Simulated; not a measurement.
**Se³⁺ in [Ar] 3d10 4s2 4p1: an all-electron calculation**

Aim: the levels, the sizes of the orbitals and the parts of the energy of the selenium ion Se3+.

The numbers are computed with a radial shooting solver on a logarithmic mesh, Libxc functionals (scalar-relativistic Kohn-Sham, r2SCAN, spin-polarised, spherical densities, finite nucleus; open shells are filled with parallel spins first), except any that are marked as measured or tabulated.

**The experiment to reproduce.**

NIST reports: ionisation energy of Se³⁺ 42.947 eV.

The results are compared with them further down.

**1. The atom as given**

```
element            : selenium (Z = 34)
charge             : +3
electrons          : 31
configuration      : [Ar] 3d10 4s2 4p1
nuclear rms radius : 4.14 fm
```

Outer shells as boxes (Hund's rule):

Se³⁺
```
[Ar] core
3d [↑↓][↑↓][↑↓][↑↓][↑↓]
4s [↑↓]
4p [↑ ][  ][  ]
```

In the logs a row gives level, spin channel, occupation and eigenvalue; Etot, Ekin, Encl (electron-nucleus), Eh (Hartree) and Exc are energies, all in hartree; err is the last residual, it the number of iterations.

**2. The run**

Settings of this run:

```text
Z 34
configuration [Ar] 3d10 4s2 4p1 5s0 4d0
relativity scalar-relativistic
functional r2scan,r2scan
spin polarised
nucleus finite rms 4.14 fm
c 137.035999084
```

Run with:

```
$ python run_ks.py task.json out
```

All runs below come from this command, one after another.

Output:

```text
1s      1   1.0000        -462.15628076
2s      1   1.0000         -60.90973992
2p      1   3.0000         -53.66243557
3s      1   1.0000          -9.40473810
3p      1   3.0000          -7.10865424
3d      1   5.0000          -3.33346968
4s      1   1.0000          -1.86132404
4p      1   1.0000          -1.36823088
5s      1   0.0000          -0.61607993
4d      1   0.0000          -0.69157417
1s      2   1.0000        -462.15209927
2s      2   1.0000         -60.90917308
2p      2   3.0000         -53.65942844
3s      2   1.0000          -9.40125534
3p      2   3.0000          -7.10442799
3d      2   5.0000          -3.32695253
4s      2   1.0000          -1.79471196
4p      2   0.0000          -1.29509523
5s      2   0.0000          -0.44508632
4d      2   0.0000          -0.58236142
Etot -2428.070180926895
Ekin 2477.845368360332
Encl -5812.418180852238
Eh 993.6538535266424
Exc -87.15122196163134
err 3.152578136644321e-07
it 14
```

Run time: 0.17 s. Hardware: 1 thread of Arm Neoverse V2, shared host; peak memory 0.24 GiB.

Residual by iteration: 9.1e+00, 4.5e+00, 7.3e-01, 5.9e-01, 1.2e-01, 6.7e-03, 2.0e-03, 1.1e-04, 5.2e-05, 3.4e-05, 8.6e-06, 3.7e-06, 3.2e-07, 3.2e-07.

**3. Radial structure**

Sizes of the orbitals, from the radial functions (bohr):

| level | occupation | energy (eV) | <r> | outermost maximum (interpolated) | 90 % within | nodes |
| --- | --- | --- | --- | --- | --- | --- |
| 1s up | 1 | -12575.9 | 0.04409 | 0.0288 | 0.0788 | 0 |
| 1s down | 1 | -12575.8 | 0.04409 | 0.0288 | 0.0788 | 0 |
| 2s up | 1 | -1657.4 | 0.1957 | 0.164 | 0.303 | 1 |
| 2s down | 1 | -1657.4 | 0.1957 | 0.164 | 0.303 | 1 |
| 2p up | 3 | -1460.2 | 0.1711 | 0.132 | 0.279 | 0 |
| 2p down | 3 | -1460.1 | 0.1711 | 0.132 | 0.279 | 0 |
| 3s up | 1 | -255.92 | 0.5726 | 0.501 | 0.853 | 2 |
| 3s down | 1 | -255.82 | 0.5727 | 0.502 | 0.853 | 2 |
| 3p up | 3 | -193.44 | 0.5883 | 0.500 | 0.899 | 1 |
| 3p down | 3 | -193.32 | 0.5882 | 0.500 | 0.899 | 1 |
| 3d up | 5 | -90.708 | 0.6266 | 0.454 | 1.04 | 0 |
| 3d down | 5 | -90.531 | 0.6247 | 0.454 | 1.03 | 0 |
| 4s up | 1 | -50.649 | 1.650 | 1.46 | 2.41 | 3 |
| 4s down | 1 | -48.837 | 1.640 | 1.45 | 2.39 | 3 |
| 4p up | 1 | -37.231 | 1.872 | 1.64 | 2.75 | 2 |
| 4p down | 0 | -35.241 | 1.851 | 1.63 | 2.72 | 2 |
| 4d up | 0 | -18.819 | 2.586 | 2.20 | 3.91 | 1 |
| 5s up | 0 | -16.764 | 3.787 | 3.59 | 5.43 | 4 |
| 4d down | 0 | -15.847 | 2.384 | 2.11 | 3.51 | 1 |

The radial density on a logarithmic grid:

| r (bohr) | 4πr²ρ (e/bohr) |
| --- | --- |
| 0.00169 | 1.059 |
| 0.00257 | 2.234 |
| 0.00386 | 4.509 |
| 0.00586 | 8.816 |
| 0.00888 | 16.08 |
| 0.0134 | 26.19 |
| 0.0202 | 36.98 |
| 0.0307 | 42.08 |
| 0.0461 | 37.91 |
| 0.0699 | 34.54 |
| 0.105 | 44.45 |
| 0.159 | 47.96 |
| 0.242 | 30.18 |
| 0.363 | 28.92 |
| 0.551 | 30.92 |
| 0.828 | 13.77 |
| 1.26 | 4.139 |
| 1.90 | 1.876 |
| 2.86 | 0.3330 |
| 4.34 | 0.009022 |

Electron localisation function: r (bohr), ELF and a bar.

```
  0.00148  1.00 ##############################
  0.00224  1.00 ##############################
  0.00337  1.00 ##############################
  0.00511  1.00 ##############################
  0.00769  1.00 ##############################
   0.0117  1.00 ##############################
   0.0177  0.99 ##############################
   0.0266  0.97 #############################
   0.0403  0.77 #######################
   0.0610  0.32 ##########
   0.0918  0.46 ##############
    0.139  0.79 ########################
    0.209  0.56 #################
    0.317  0.28 ########
    0.481  0.74 ######################
    0.723  0.68 ####################
     1.10  0.22 #######
     1.66  0.54 ################
     2.50  0.67 ####################
     3.79  0.05 ##
```

Slater integrals of the outer shells (eV):

| integral | shells | value |
| --- | --- | --- |
| F0 | 4p, 4p | 13.086 |
| F2 | 4p, 4p | 7.000 |
| F0 | 4p, 4s | 13.864 |
| G1 | 4p, 4s | 9.397 |
| F0 | 4p, 3d | 16.803 |
| F2 | 4p, 3d | 3.701 |
| G1 | 4p, 3d | 1.309 |
| G3 | 4p, 3d | 1.193 |
| F0 | 4p, 3p | 16.899 |
| F2 | 4p, 3p | 3.462 |

X-ray form factor f at sin θ/λ (1/Å): 0.05: 30.67, 0.15: 28.36, 0.25: 25.09, 0.4: 20.40, 0.6: 15.23, 1: 8.82, 1.5: 6.06.

**4. Results**

| quantity | value |
| --- | --- |
| total energy | -2428.07018 hartree |
| exchange-correlation share of it | 3.59 % |
| −T/E | 1.0205 |
| highest occupied level | 4p up, -37.231 eV |
| most extended occupied level | 4p up, <r> = 1.87 bohr |
| radius at density 0.001 e/bohr³ | 3.26 bohr |
| maxima of the radial density | 3 |
| ionisation energy, NIST | 42.947 (exp.) eV |

The radial density shows 3 maxima for 4 occupied principal shells; where shells overlap, one shows as a shoulder or not at all. Relativity lifts −T/E to 1.020. The top level binds by 37.231 eV, 87 % of the NIST ionisation energy of 42.947 eV; the potential of a semilocal functional falls off too fast, so its top eigenvalue is too shallow. Open shells are spherical and high-spin; term and fine-structure splittings are not resolved.
